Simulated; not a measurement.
# H₃MoNOS₂: trial inputs and their diagnosis

3 inputs were typed for H₃MoNOS₂. Each is run as it stands; the log then has to tell whether the result can be used.

The runs use an electronic-structure code, Gaussian basis; the settings change from run to run.

## Step 1: The geometry

An earlier PBE0-D4 in a triple-zeta def2 set relaxation fixed the geometry. Mo takes a core potential in def2 sets; no spin-orbit term is included.

SMILES `[NH2][Mo]([OH])(=[S])=[S]`, 8 atoms, charge 0, spin multiplicity 1.

Atoms are counted from 1 here; the program's logs count them from 0.

Bond lengths: N1–Mo2 1.907 Å, N1–H6 1.009 Å, N1–H7 1.009 Å, Mo2–O3 1.870 Å, Mo2–S4 2.102 Å, Mo2–S5 2.102 Å, O3–H8 0.961 Å. Angles: Mo2–N1–H6 123.4°, Mo2–N1–H7 123.7°, H6–N1–H7 112.3°, N1–Mo2–O3 110.4°, N1–Mo2–S4 107.6°, N1–Mo2–S5 107.8°, O3–Mo2–S4 110.4°, O3–Mo2–S5 108.9°, S4–Mo2–S5 111.7°, Mo2–O3–H8 120.5°.

## Step 2: Input 1

Contents of in.yaml:

```yaml
crystal:
  periodic: [false, false, false]
  atoms:
    - {symbol: N, position_ang: [-0.965509, 0.995246, 0.283295]}
    - {symbol: Mo, position_ang: [0.419908, -0.148688, -0.357221]}
    - {symbol: O, position_ang: [1.060027, -1.235758, 1.023535]}
    - {symbol: S, position_ang: [-0.389695, -1.324333, -1.899899]}
    - {symbol: S, position_ang: [1.989165, 1.067813, -1.048351]}
    - {symbol: H, position_ang: [-0.802010, 1.935736, 0.610309]}
    - {symbol: H, position_ang: [-1.948618, 0.784428, 0.200282]}
    - {symbol: H, position_ang: [0.728831, -2.131643, 1.132249]}
basis:
  gaussian: {orbitals: def2-TZVPP, fitting: {mean_field: cc-pVTZ-jkfit}}
hamiltonian: {xc: {name: r2SCAN}}
scf: {max_iter: 3}
output: {forces: true}
```

Started as:

```
$ dft run in.yaml --threads 4 --pin off --events-out ev --progress --plain --max-ram 10444MiB
```

The program printed:

```text
Error: invalid value for `basis.gaussian`: such a run doesn't read scf.max_iter; remove what it names
```

Wall time 0.05 s (4 threads of Arm Neoverse V1, shared host).

What is wrong: The program refused the input. The input holds a key that doesn't belong there. Fix: remove the key, or spell it as the input reference has it.

## Step 3: Input 2

Contents of in.yaml:

```yaml
crystal:
  periodic: [false, false, false]
  atoms:
    - {symbol: N, position_ang: [-1.560525, 2.241602, 0.823792]}
    - {symbol: Mo, position_ang: [0.668221, -0.209063, -0.694599]}
    - {symbol: O, position_ang: [2.407416, -2.956512, 2.315626]}
    - {symbol: S, position_ang: [-0.573137, -2.763628, -4.105600]}
    - {symbol: S, position_ang: [4.170359, 2.230336, -2.569669]}
    - {symbol: H, position_ang: [-1.912546, 4.375731, 1.228291]}
    - {symbol: H, position_ang: [-4.196939, 1.861456, 0.544448]}
    - {symbol: H, position_ang: [1.571052, -4.887316, 2.712399]}
basis:
  gaussian: {orbitals: def2-TZVP}
magnetization: {spin_polarized: true, initial_magnetization: 2}
hamiltonian: {xc: {name: HF}}
output: {forces: true}
```

Same command.

The program printed:

```text
Functional definition: HF
  name "HF"
  cite "Fock, Z. Phys. 61, 126 (1930) doi:10.1007/BF01340294"
  parent pbe
  exchange = exact_x
  correlation = 0
1600 factors; their error is unknown
mean field evaluation 1: about -26889.0179 eV, gradient 7.5e1 eV
mean field evaluation 2: about -25900.0856 eV, gradient 3.5e2 eV
mean field evaluation 4: about -26178.9461 eV, gradient 2.8e2 eV
mean field evaluation 8: about -26966.9328 eV, gradient 4.6e1 eV
mean field evaluation 16: about -27023.1350 eV, gradient 1.1e0 eV
mean field evaluation 32: about -27024.1689 eV, gradient 1.3e-1 eV
mean field evaluation 64: about -27024.1799 eV, gradient 1.2e-5 eV
Error: SIGTERM received: run cancelled behind 84 evaluations of the mean field
```

Wall time 91 s (4 threads of Arm Neoverse V1, shared host).

Diagnosis: Time ran out. The geometry is stretched to more than twice its size. The shortest distance is 2.14 Å (O3–H8), against 0.96 Å in the relaxed molecule. It also asks for charge 0 and multiplicity 3, another species or state than the molecule above. Its coordinates are also moved off the relaxed structure. Cure: use the relaxed coordinates, and set charge and spin to those of the species named.

## Step 4: Input 3

Contents of in.yaml:

```yaml
crystal:
  periodic: [false, false, false]
  atoms:
    - {symbol: N, position_ang: [-0.965509, 0.995246, 0.283295]}
    - {symbol: Mo, position_ang: [0.419908, -0.148688, -0.357221]}
    - {symbol: O, position_ang: [-0.089695, -1.024333, -1.849899]}
    - {symbol: S, position_ang: [-0.389695, -1.324333, -1.899899]}
    - {symbol: S, position_ang: [1.989165, 1.067813, -1.048351]}
    - {symbol: H, position_ang: [-0.802010, 1.935736, 0.610309]}
    - {symbol: H, position_ang: [-1.948618, 0.784428, 0.200282]}
    - {symbol: H, position_ang: [0.728831, -2.131643, 1.132249]}
basis:
  gaussian: {orbitals: def2-TZVPP}
magnetization: {spin_polarized: true, initial_magnetization: 2}
hamiltonian: {xc: {name: RPBE}, dispersion: d3bj}
```

Same command.

The program printed:

```text
Functional definition: RPBE
  name "RPBE"
  cite "Hammer, Hansen & Nørskov, Phys. Rev. B 59, 7413 (1999) doi:10.1103/PhysRevB.59.7413"
  cite "Perdew, Burke & Ernzerhof, Phys. Rev. Lett. 77, 3865 (1996) doi:10.1103/PhysRevLett.77.3865"
  parameter kappa = 0.804
  parameter beta = 0.06672455060314922
  exchange = rpbe_x(kappa = kappa, mu = beta*pi^2/3)
  correlation = pbe_c(beta = beta)
1350 factors; their error is unknown
mean field evaluation 1: about -26529.4184 eV, gradient 1.4e2 eV
mean field evaluation 2: about -26267.6536 eV, gradient 2.3e2 eV
mean field evaluation 4: about -26555.6408 eV, gradient 5.4e1 eV
mean field evaluation 8: about -26571.7608 eV, gradient 1.3e1 eV
mean field evaluation 16: about -26572.6928 eV, gradient 1.6e-1 eV
mean field evaluation 32: about -26571.3382 eV, gradient 6.5e0 eV
mean field -26572.69317032 eV, -976.5284623909 hartree, gradient 3.9e-5 eV, S^2 2.022939; 6 other end points of the search recorded, 0 dependent functions left out
reference -26572.69323031 eV, -976.5284645955 hartree; 33, 31 occupied and 211, 213 virtual orbitals, 1350 factors
Total energy: -26575.02995883 eV, -976.6143377849 hartree
```

Run time: 11 s. Hardware: 4 threads of Arm Neoverse V1, shared host; peak memory 0.56 GiB.

What is wrong: It ended without an error, which proves nothing about the input. One atom was put on top of another. The shortest distance is 0.43 Å (O3–S4), against 0.96 Å in the relaxed molecule. It also asks for charge 0 and multiplicity 3, another species or state than the molecule above. Its energy is no property of the relaxed molecule. To mend it, restore the atom's position, and set charge and spin to those of the species named.

## Step 5: Summary

```
input              level      ended                                                  cause    time
    1  r2SCAN/def2-TZVPP    refused        the input holds a key that doesn't belong there  0.05 s
    2       HF/def2-TZVP    timeout  the geometry is stretched to more than twice its size    91 s
    3    RPBE/def2-TZVPP  converged                     one atom was put on top of another    11 s
```

**Reading.** 1 refused, 1 timeout, 1 converged. A refusal costs next to no computing time. The dangerous case is the input that converges on a wrong geometry, charge, spin, basis or grid: often only a look at the input shows it.
